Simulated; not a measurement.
# KMgH₃: a line through a two-coordinate scan

How does the energy of KMgH3 (Pm-3m, No. 221; 5 atoms in the cell) vary with amplitude of mode 14 (1209 cm⁻¹), at amplitude of mode 4 (188 cm⁻¹) = 0.000 Å?

Program: an electronic-structure code. Level of theory: DFT PBEsol, scalar-relativistic, plane waves, PAW. These are calculated values, not measurements.

7 further runs of the same task are left out: 7 set aside as unsound or not needed.

### Step 1. The starting structure

It takes space group Pm-3m (No. 221, cubic). The conventional cell has a = 3.975 Å, b = 3.975 Å, c = 3.975 Å, α = 90.00°, β = 90.00°, γ = 90.00°. K (site symmetry m-3m) is surrounded by 12 H at 2.81 Å. Mg (site symmetry m-3m) has 6 H at 1.99 Å as nearest neighbours. H (site symmetry 4/mmm) has 2 Mg at 1.99 Å and 4 K at 2.81 Å as nearest neighbours.

Coordinates:

```
K Mg H
1.0
     3.97518    0.00000    0.00000
     0.00000    3.97518    0.00000
     0.00000    0.00000    3.97518
K Mg H
1 1 3
Direct
  0.00000 0.00000 0.00000
  0.50000 0.50000 0.50000
  0.00000 0.50000 0.50000
  0.50000 0.00000 0.50000
  0.50000 0.50000 0.00000
```

This cell was relaxed beforehand with the same method: volume 12.56 Å³/atom, gap on the mesh 2.37 eV.

### Step 2. What is varied

The energy is mapped over two normal modes frozen in (zone-centre modes of the cell shown).

The axes are (1) amplitude of mode 4 (188 cm⁻¹), largest displacement: 11 values from −0.163 Å; (2) amplitude of mode 14 (1209 cm⁻¹), largest displacement: 11 values from −0.159 Å.

Nothing else is relaxed (the cell and all other modes fixed). Energies count from the relaxed high-symmetry cell. Points are written as (first, second).

The modes come from a phonon run on the reference cell, made beforehand.

The patterns, per unit of each coordinate (Å):

```tsv
atom	x1	y1	z1	x2	y2	z2
K1	-0.670	0.000	0.000	0.000	-0.002	0.000
Mg2	1.000	0.000	0.000	0.000	-0.021	0.000
H3	0.698	0.000	0.000	0.000	-0.202	0.000
H4	0.584	0.000	0.000	0.000	1.000	0.000
H5	0.584	0.000	0.000	0.000	-0.202	0.000
```

### Step 3. Point (0.000 Å, −0.159 Å)

The input, input.yaml:

```yaml
crystal:
  lattice:
    - [3.9751780491, 0.0, 0.0]
    - [0.0, 3.9751780491, 0.0]
    - [0.0, 0.0, 3.9751780491]
  atoms:
    - { symbol: K, position: [0.0, 8.25591e-05, 0.0] }
    - { symbol: Mg, position: [0.5, 0.500855759, 0.5] }
    - { symbol: H, position: [0.0, 0.5080808779, 0.5] }
    - { symbol: H, position: [0.5, -0.0399982084, 0.5] }
    - { symbol: H, position: [0.5, 0.5080808779, 0.0] }
basis:
  ecutwfc: 520.0
kpoints:
  mp_grid: { grid: [8, 8, 8] }
hamiltonian:
  xc: pbesol
scf:
  occupations: { method: gaussian, width: 0.05 }
output:
  forces: true
  stress: true
  eigenvalues: true
  write_density: true
  write_potential: true
  elf: true
  volumetric_format: npy
```

Launch:

```sh
dft run input.yaml --threads 1 --pin off --max-ram 2048MiB --backend cpu --events-out ev --progress --plain --runs-dir out
```

Standard output:

```text
Warning: RAYON_NUM_THREADS=1 ignored (pool sized by the plan → 1); use --threads N
Engine: dft, x86_64-unknown-linux-gnu
Pseudopotentials: kind: paw
Pseudopotential: K, paw, valence charge 9, recommended cutoff 420 eV (normal), K.paw
Pseudopotential: Mg, paw, valence charge 10, recommended cutoff 420 eV (normal), Mg.paw
Pseudopotential: H, paw, valence charge 1, recommended cutoff 420 eV (normal), H.paw
Functional definition: PBEsol
  exchange = pbesol_x
  correlation = pbesol_c
Crystal: 5 atoms, lattice volume = 62.816 Å³
Basis set: ecut = 520 eV, 1743 PW (Γ), exchange–correlation on 60×60×60 points (8 copies of the dense FFT grid, shifted against one another)
Bands: 16, of which v1, the nominal top of the filled ones, is band 11 counted from 1 (10 counted from 0)
Symmetry: 8 space group operations
Space group: P4mm (ITA 99), of the structure as read, at distance tolerance 4.0e-5 Å
k-points: 75 of 512 (time reversal used)
Non-local potential: K, projectors of the file, l = 0: 3, l = 1: 2, l = 2: 2
Non-local potential: Mg, projectors of the file, l = 0: 3, l = 1: 2, l = 2: 1
Non-local potential: H, projectors of the file, l = 0: 2, l = 1: 1
PAW form: soft (Blöchl's): semilocal exchange-correlation on the pseudo side does not see the compensation charge
PAW frozen core: K, regenerated for the run's functional, and the local potential with it (the file was generated under x = pbe(κ = 0.804, μ = 0.2195149727645171), c = pbe(β = 0.06672455060314922))
PAW frozen core: Mg, regenerated for the run's functional, and the local potential with it (the file was generated under x = pbe(κ = 0.804, μ = 0.2195149727645171), c = pbe(β = 0.06672455060314922))
PAW one-centre angular grid: K, 110 points (default); XC on 64 Gauss nodes
PAW one-centre angular grid: Mg, 110 points (default); XC on 64 Gauss nodes
PAW one-centre angular grid: H, 110 points (default); XC on 64 Gauss nodes
Initial density: superposition of atomic densities (neutral atoms: chi_scale 0, normalization atom), corrected by the library's trained network
Initial wavefunctions: pseudopotential atomic-orbital guess
Functional: x = pbesol(κ = 0.804, μ = 0.12345679012345678), c = pbesol(β = 0.046)
SCF iter   1: F=—  HF=-3476.344974 eV  |F-HF|=—  |Δ(HF+E_count)|=         —  Δρ=6.90e-3  dr2=2.37e-2  ethr=1.77e-3  ⟨swp⟩=5.7  Hψ=6569  notcnv=0
preconditioner: auto → Resta (q_TF=auto, 2.291 Å⁻¹)  ε∞=2.4  [insulator: Δε(μ)=2.277 eV  Ē_g=13.607 eV  σ=0.050 eV  W_gap=1.00  n_scr=18 (ndim 8)  ℏωp=16.2 eV  f_vac=0.000  D(μ)=0.00/eV (n_scr^D=0)  ε∞_Penn≈2.4]
SCF iter   2: F=—  HF=-3476.337105 eV  |F-HF|=—  |Δ(HF+E_count)|=   7.87e-3  Δρ=3.14e-3  dr2=5.32e-3  ethr=1.08e-4  ⟨swp⟩=1.8  Hψ=1904  notcnv=0  defer=2
SCF iter   3: F=—  HF=-3476.335372 eV  |F-HF|=—  |Δ(HF+E_count)|=   1.73e-3  Δρ=3.03e-4  dr2=3.02e-5  ethr=2.42e-5  ⟨swp⟩=2.0  Hψ=1410  notcnv=0  defer=4
SCF iter   4: F=—  HF=-3476.335314 eV  |F-HF|=—  |Δ(HF+E_count)|=   5.78e-5  Δρ=8.09e-5  dr2=3.49e-6  ethr=1.37e-7  ⟨swp⟩=2.0  Hψ=1894  notcnv=0  defer=4
SCF iter   5: F=—  HF=-3476.335316 eV  |F-HF|=—  |Δ(HF+E_count)|=   2.28e-6  Δρ=1.98e-5  dr2=2.78e-7  ethr=1.59e-8  ⟨swp⟩=2.0  Hψ=1356  notcnv=0  defer=5
SCF iter   6: F=-3476.335316 eV  HF=-3476.335316 eV  |F-HF|=4.92e-9  |Δ(HF+E_count)|=   2.22e-8  Δρ=4.14e-6  dr2=8.01e-9  ethr=4.55e-10  ⟨swp⟩=11.8  Hψ=8700  notcnv=0
SCF 1 converged in 6 iterations: F = -3476.335316 eV  dr2 = 8.01e-9
SCF converged after 6 iterations
Free energy (F): -3476.335316 eV
Harris-Foulkes:  -3476.335316 eV  (|F-HF|=4.92e-9)
Internal energy: -3476.335316 eV  (E = F + TS)
E sigma→0 (E₀):  -3476.335316 eV
Fermi energy:    4.531738 eV
--- Per-component energies (eV) ---
  E_band       = -464.736442
  E_kinetic    = 370.861471
  E_local      = -2239.908165  (includes V_loc(G=0)·N_el)
  E_nonlocal   = 113.484898
  E_hartree    = 792.328246
  E_xc         = -189.423693
  E_vxc        = -236.462109  (∫ρ·V_xc dr)
  E_paw        = -1044.108992  (= ΣΔE_a)
  E_vpaw       = -57.369959  (= ΣTr[D̂ρ^β])
  E_aug_tail   = -0.000905  (compensation charges beyond the density's cutoff)
  E_ewald      = -1279.734922
  E_core_change = 0.166747  (= ΣΔE_core)
  E_smearing   = -0.000000  (= −TS)
  E_closure    = -0.000000  (closes the sum)
  Σ components = -3476.335316   (vs F -3476.335316, Δ=0.00e0)
--- Forces (eV/Å), atoms counted from 1 ---
  atom   1  K      0.00000000    -0.06873199     0.00000000
  atom   2  Mg     0.00000000    -0.50648060     0.00000000
  atom   3  H     -0.00000000    -0.17310669     0.00000000
  atom   4  H     -0.00000000     0.92143836     0.00000000
  atom   5  H      0.00000000    -0.17310669     0.00000000
  max |Σ_I F_I| component: 1.24e-5 eV/Å
--- Stress (GPa, compression-positive) ---
        0.073656       0.000000       0.000000
        0.000000       1.197216       0.000000
        0.000000       0.000000       0.073656
  P = ⅓ Tr σ = 0.4482 GPa (4.482 kbar)
--- Band table (eV; the first three rows and the last of 75) ---
  k-point 0: bands = ["-70.4869", "-37.4310", "-37.4279", "-37.4279", "-25.4652", "-8.9926", "-8.9926", "-8.9916", "-2.3487", "2.8382", "2.8546", "9.0140", "9.0982", "9.0982", "11.4352", "11.4577"]
  k-point 1: bands = ["-70.4869", "-37.4310", "-37.4282", "-37.4279", "-25.4630", "-9.0374", "-8.9891", "-8.9880", "-2.1908", "2.5876", "2.9143", "8.9505", "9.0296", "9.1897", "10.9990", "11.6020"]
  k-point 2: bands = ["-70.4869", "-37.4310", "-37.4289", "-37.4279", "-25.4577", "-9.1421", "-8.9806", "-8.9795", "-1.7453", "1.9094", "3.0798", "8.7913", "8.8581", "9.6096", "10.1082", "11.9920"]
  k-point 74: bands = ["-70.4868", "-37.4327", "-37.4296", "-37.4296", "-25.4234", "-9.1504", "-9.1504", "-9.1493", "1.1377", "1.1533", "1.1533", "5.7121", "8.9265", "8.9304", "8.9304", "13.5968"]
```

It took 6.5 s on 1 thread of Intel Xeon 6975P-C (Granite Rapids), shared host; peak memory 0.44 GiB.

Density in a lattice plane of the grid's cell (edges 3.98 and 3.98 Å, at 0.501 of the third edge), which holds Mg and H.

Ten even steps from ' ' (0.02 e/Å³) to '@' (31.24 e/Å³):
```
                                                
                                                
                                                
                                                
                                                
                                                
                                                
                    ..::--::..                  
                  ..--++##++--..                
                  ..==##@@##==..                
                  ..--++##++--..                
                    ..::--::..                  
                                                
                                                
                                                
                                                
                                                
                                                
                                                
                                                
```
Columns run along the first of these edges and rows up along the second, over one cell in 24 and 20 even steps from the bottom left corner. Atoms in the plane (fractional): Mg at (0.50, 0.50), H at (0.00, 0.50), H at (0.50, 0.00).

ELF in the same plane.

Ten even steps from ' ' (0.02) to '@' (1.00):
```
        ..--##@@@@@@@@@@@@@@@@@@@@@@##--..      
        ..::++%%@@@@@@@@@@@@@@@@@@%%++::..      
          ..--**%%@@@@@@@@@@@@@@%%**--..        
----::........--++**##########**++--........::--
####**==::..............................::==**##
@@@@@@##++--..                      ..--++##@@@@
@@@@@@@@%%++..    ..::------::..    ..++%%@@@@@@
@@@@@@@@%%**..  ..::==========::..  ..**%%@@@@@@
@@@@@@@@@@**..  ::----::::::----::  ..**@@@@@@@@
@@@@@@@@@@**..  ::----::..::----::  ..**@@@@@@@@
@@@@@@@@@@**..  ::----::::::----::  ..**@@@@@@@@
@@@@@@@@%%**..  ..::==========::..  ..**%%@@@@@@
@@@@@@@@%%++..    ..::------::..    ..++%%@@@@@@
@@@@@@##++--..                      ..--++##@@@@
####**==::..............................::==**##
----::........--++**##########**++--........::--
          ..--**%%@@@@@@@@@@@@@@%%**--..        
        ..::++%%@@@@@@@@@@@@@@@@@@%%++::..      
        ..--##@@@@@@@@@@@@@@@@@@@@@@##--..      
        ..==##@@@@@@@@@@@@@@@@@@@@@@##==..      
```
Columns run along the first of these edges and rows up along the second, over one cell in 24 and 20 even steps from the bottom left corner. Atoms in the plane (fractional): Mg at (0.50, 0.50), H at (0.00, 0.50), H at (0.50, 0.00).

Both are smooth fields of the valence electrons: close to the nuclei they are not physical.

Maxima of ELF outside the ion cores: 1.00 at H.

On the map this point reads 77 meV.

### Step 4. The run at (0.000 Å, −0.127 Å)

The input, input.yaml:

```yaml
crystal:
  lattice:
    - [3.9751780491, 0.0, 0.0]
    - [0.0, 3.9751780491, 0.0]
    - [0.0, 0.0, 3.9751780491]
  atoms:
    - { symbol: K, position: [0.0, 6.60473e-05, 0.0] }
    - { symbol: Mg, position: [0.5, 0.5006846072, 0.5] }
    - { symbol: H, position: [0.0, 0.5064647023, 0.5] }
    - { symbol: H, position: [0.5, -0.0319985667, 0.5] }
    - { symbol: H, position: [0.5, 0.5064647023, 0.0] }
basis:
  ecutwfc: 520.0
kpoints:
  mp_grid: { grid: [8, 8, 8] }
hamiltonian:
  xc: pbesol
scf:
  occupations: { method: gaussian, width: 0.05 }
output:
  forces: true
  stress: true
  eigenvalues: true
```

Launch:

```sh
dft run input.yaml --threads 1 --pin off --max-ram 2048MiB --backend cpu --events-out ev --progress --plain --runs-dir out
```

Standard output, shortened:

```text
Warning: RAYON_NUM_THREADS=1 ignored (pool sized by the plan → 1); use --threads N
[...]
Pseudopotentials: kind: paw
Pseudopotential: K, paw, valence charge 9, recommended cutoff 420 eV (normal), K.paw
Pseudopotential: Mg, paw, valence charge 10, recommended cutoff 420 eV (normal), Mg.paw
Pseudopotential: H, paw, valence charge 1, recommended cutoff 420 eV (normal), H.paw
Functional definition: PBEsol
[...]
Crystal: 5 atoms, lattice volume = 62.816 Å³
Basis set: ecut = 520 eV, 1743 PW (Γ), exchange–correlation on 60×60×60 points (8 copies of the dense FFT grid, shifted against one another)
Bands: 16, of which v1, the nominal top of the filled ones, is band 11 counted from 1 (10 counted from 0)
Symmetry: 8 space group operations
Space group: P4mm (ITA 99), of the structure as read, at distance tolerance 4.0e-5 Å
k-points: 75 of 512 (time reversal used)
[...]
SCF iter   6: F=-3476.363687 eV  HF=-3476.363687 eV  |F-HF|=5.14e-9  |Δ(HF+E_count)|=   2.16e-8  Δρ=4.21e-6  dr2=8.22e-9  ethr=4.55e-10  ⟨swp⟩=5.6  Hψ=4932  notcnv=0
[...]
SCF converged after 6 iterations
Free energy (F): -3476.363687 eV
[...]
E sigma→0 (E₀):  -3476.363687 eV
Fermi energy:    4.528853 eV
[...]
--- Forces (eV/Å), atoms counted from 1 ---
  atom   1  K      0.00000000    -0.05507337     0.00000000
  atom   2  Mg     0.00000000    -0.38715072     0.00000000
  atom   3  H     -0.00000000    -0.13876551     0.00000000
  atom   4  H     -0.00000000     0.71976432     0.00000000
  atom   5  H      0.00000000    -0.13876551     0.00000000
[...]
--- Stress (GPa, compression-positive) ---
        0.059559       0.000000       0.000000
       -0.000000       0.774922       0.000000
        0.000000       0.000000       0.059559
  P = ⅓ Tr σ = 0.2980 GPa (2.980 kbar)
--- Band table (eV; the first three rows and the last of 75) ---
  k-point 0: bands = ["-70.4938", "-37.4372", "-37.4352", "-37.4352", "-25.4629", "-8.9903", "-8.9903", "-8.9896", "-2.3466", "2.8376", "2.8481", "9.0431", "9.0978", "9.0978", "11.4352"]
[...]
```

Run time: 4.3 s. Hardware: 1 thread of Intel Xeon 6975P-C (Granite Rapids), shared host; peak memory 0.45 GiB.

On the map this point reads 49 meV.

### Step 5. Changing settings: symmetry.detect false, scf.algorithm direct_min, accuracy high, ecutwfc left out

Edit input.yaml of step 4 so:

```diff
@@ -11,4 +11,3 @@
     - { symbol: H, position: [0.5, 0.5064647023, 0.0] }
-basis:
-  ecutwfc: 520.0
+  symmetry: { detect: false }
 kpoints:
@@ -19,5 +18,7 @@
   occupations: { method: gaussian, width: 0.05 }
+  algorithm: direct_min
 output:
   forces: true
+  eigenvalues: true
   stress: true
-  eigenvalues: true
+accuracy: high
```

Launch:

```sh
dft run input.yaml --threads 1 --pin off --max-ram 2048MiB --backend cpu --events-out ev --progress --plain --runs-dir out
```

Standard output:

```text
Warning: RAYON_NUM_THREADS=1 ignored (pool sized by the plan → 1); use --threads N
Engine: dft, x86_64-unknown-linux-gnu
Pseudopotentials: kind: paw
Pseudopotential: K, paw, valence charge 9, recommended cutoff 420 eV (normal), K.paw
Pseudopotential: Mg, paw, valence charge 10, recommended cutoff 420 eV (normal), Mg.paw
Pseudopotential: H, paw, valence charge 1, recommended cutoff 420 eV (normal), H.paw
Functional definition: PBEsol
  exchange = pbesol_x
  correlation = pbesol_c
Crystal: 5 atoms, lattice volume = 62.816 Å³
Basis set: ecut = 420 eV, 1237 PW (Γ), exchange–correlation on 64×64×64 points (8 copies of the dense FFT grid, shifted against one another)
Bands: 16, of which v1, the nominal top of the filled ones, is band 11 counted from 1 (10 counted from 0)
Symmetry: 1 space group operations
k-points: 260 of 512 (time reversal used)
Non-local potential: K, projectors of the file, l = 0: 3, l = 1: 2, l = 2: 2
Non-local potential: Mg, projectors of the file, l = 0: 3, l = 1: 2, l = 2: 1
Non-local potential: H, projectors of the file, l = 0: 2, l = 1: 1
PAW form: soft (Blöchl's): semilocal exchange-correlation on the pseudo side does not see the compensation charge
PAW frozen core: K, regenerated for the run's functional, and the local potential with it (the file was generated under x = pbe(κ = 0.804, μ = 0.2195149727645171), c = pbe(β = 0.06672455060314922))
PAW frozen core: Mg, regenerated for the run's functional, and the local potential with it (the file was generated under x = pbe(κ = 0.804, μ = 0.2195149727645171), c = pbe(β = 0.06672455060314922))
PAW one-centre angular grid: K, 110 points (default); XC on 64 Gauss nodes
PAW one-centre angular grid: Mg, 110 points (default); XC on 64 Gauss nodes
PAW one-centre angular grid: H, 110 points (default); XC on 64 Gauss nodes
Initial density: superposition of atomic densities (neutral atoms: chi_scale 0, normalization atom), corrected by the library's trained network
Initial wavefunctions: pseudopotential atomic-orbital guess
Functional: x = pbesol(κ = 0.804, μ = 0.12345679012345678), c = pbesol(β = 0.046)
SCF iter   1: F=—  HF=-3476.367594 eV  |F-HF|=—  |Δ(HF+E_count)|=         —  Δρ=7.09e-3  dr2=2.45e-2  ethr=1.77e-3  ⟨swp⟩=12.5  Hψ=22947  notcnv=2
preconditioner: auto → Resta (q_TF=auto, 2.291 Å⁻¹)  ε∞=2.4  [insulator: Δε(μ)=2.280 eV  Ē_g=13.612 eV  σ=0.050 eV  W_gap=1.00  n_scr=18 (ndim 8)  ℏωp=16.2 eV  f_vac=0.000  D(μ)=0.00/eV (n_scr^D=0)  ε∞_Penn≈2.4]
iter 2 solved again at ethr=5.97e-6 eV; its pass at ethr=1.12e-4 eV (dr2=1.31e-3 eV) is discarded
SCF iter   2: F=—  HF=-3476.359790 eV  |F-HF|=—  |Δ(HF+E_count)|=   7.80e-3  Δρ=1.73e-3  dr2=1.31e-3  ethr=5.97e-6  ⟨swp⟩=2.2  Hψ=17860  notcnv=0  defer=38
SCF iter   3: F=—  HF=-3476.359269 eV  |F-HF|=—  |Δ(HF+E_count)|=   5.22e-4  Δρ=1.78e-4  dr2=1.73e-5  ethr=5.95e-6  ⟨swp⟩=2.1  Hψ=7114  notcnv=0  defer=20
SCF iter   4: F=—  HF=-3476.359265 eV  |F-HF|=—  |Δ(HF+E_count)|=   4.20e-6  Δρ=1.14e-5  dr2=5.63e-8  ethr=7.84e-8  ⟨swp⟩=3.3  Hψ=7584  notcnv=0  defer=15
iter 5 met the thresholds in force, and the SCF goes on for the forces or the stress (scf.convergence.dr2_threshold)
SCF iter   5: F=-3476.359265 eV  HF=-3476.359265 eV  |F-HF|=3.84e-9  |Δ(HF+E_count)|=   8.79e-8  Δρ=3.19e-6  dr2=3.40e-9  ethr=2.56e-10  ⟨swp⟩=4.7  Hψ=12590  notcnv=0  defer=8
SCF iter   6: F=—  HF=-3476.359265 eV  |F-HF|=—  |Δ(HF+E_count)|=   2.36e-9  Δρ=5.40e-7  dr2=9.32e-11  ethr=1.54e-11  ⟨swp⟩=3.0  Hψ=8900  notcnv=0  defer=4
SCF iter   7: F=-3476.359265 eV  HF=-3476.359265 eV  |F-HF|=9.09e-13  |Δ(HF+E_count)|=  7.73e-11  Δρ=3.14e-8  dr2=2.82e-13  ethr=1.00e-12  ⟨swp⟩=2.3  Hψ=7110  notcnv=0
SCF 1 converged in 7 iterations: F = -3476.359265 eV  dr2 = 2.82e-13
  Residual-converged pass: ⟨swp⟩=4.0  Hψ=10516  notcnv=0  max |occ|·‖R‖ = 1.5e-7 eV (tolerance 1.5e-7 eV)  dr2=3.95e-13  dr2_onsite=5.28e-14  max |Δocc| = 2.1e-248
SCF converged after 7 iterations
Stability not checked: this state was not tested for a lower state beside it, because a direct minimisation reached the state, and no test of it is asked (direct_minimisation; see scf.lower_state_search)
Free energy (F): -3476.359265 eV
Harris-Foulkes:  -3476.359265 eV  (|F-HF|=9.09e-13)
Internal energy: -3476.359265 eV  (E = F + TS)
E sigma→0 (E₀):  -3476.359265 eV
Fermi energy:    4.529082 eV
--- Per-component energies (eV) ---
  E_band       = -464.767695
  E_kinetic    = 370.797828
  E_local      = -2239.112432  (includes V_loc(G=0)·N_el)
  E_nonlocal   = 113.434109
  E_hartree    = 791.968470
  E_xc         = -189.406344
  E_vxc        = -236.438928  (∫ρ·V_xc dr)
  E_paw        = -1044.109607  (= ΣΔE_a)
  E_vpaw       = -57.381675  (= ΣTr[D̂ρ^β])
  E_aug_tail   = -0.003537  (compensation charges beyond the density's cutoff)
  E_ewald      = -1280.094499
  E_core_change = 0.166747  (= ΣΔE_core)
  E_smearing   = -0.000000  (= −TS)
  E_closure    = 0.000000  (closes the sum)
  Σ components = -3476.359265   (vs F -3476.359265, Δ=0.00e0)
--- Forces (eV/Å), atoms counted from 1 ---
  atom   1  K      0.00000001    -0.05512106     0.00000000
  atom   2  Mg    -0.00000000    -0.38737256    -0.00000000
  atom   3  H      0.00000000    -0.13883264    -0.00000000
  atom   4  H     -0.00000000     0.72015911    -0.00000000
  atom   5  H     -0.00000000    -0.13883264     0.00000000
  max |Σ_I F_I| component: 1.98e-7 eV/Å
--- Stress (GPa, compression-positive) ---
        0.064908       0.000000       0.000000
        0.000000       0.781689       0.000000
        0.000000       0.000000       0.064909
  P = ⅓ Tr σ = 0.3038 GPa (3.038 kbar)
--- Band table (eV; the first three rows and the last of 260) ---
  k-point 0: bands = ["-70.4929", "-37.4361", "-37.4342", "-37.4342", "-25.4625", "-8.9899", "-8.9899", "-8.9893", "-2.3467", "2.8379", "2.8483", "9.0436", "9.0983", "9.0983", "11.4357", "11.4506"]
  k-point 1: bands = ["-70.4929", "-37.4361", "-37.4345", "-37.4342", "-25.4603", "-9.0347", "-8.9864", "-8.9857", "-2.1886", "2.5863", "2.9094", "8.9780", "9.0295", "9.1884", "10.9941", "11.6014"]
  k-point 2: bands = ["-70.4929", "-37.4361", "-37.4352", "-37.4341", "-25.4550", "-9.1396", "-8.9779", "-8.9772", "-1.7428", "1.9091", "3.0753", "8.8142", "8.8577", "9.6052", "10.1035", "11.9941"]
  k-point 259: bands = ["-70.4928", "-37.4379", "-37.4359", "-37.4359", "-25.4207", "-9.1478", "-9.1478", "-9.1471", "1.1428", "1.1529", "1.1529", "5.7105", "8.9268", "8.9293", "8.9293", "13.6052"]
```

Wall time 37 s (1 thread of Intel Xeon 6975P-C (Granite Rapids), shared host); peak memory 0.79 GiB.

```tsv
run	ending	energy change	pressure (GPa)	gap (eV)	force (eV/Å)	cycles	time
step 4	converged	0	0.3	2.36	0.72	6	4.3 s
variant	converged	+0.9 meV/atom	0.3	2.36	0.72	7	37 s
```

Changing the use of symmetry, solver, accuracy level and cutoff moves the energy by +0.9 meV/atom. Cost: 7 SCF cycles against 6, 37 s against 4.3 s.

[end of part 1 of 2]
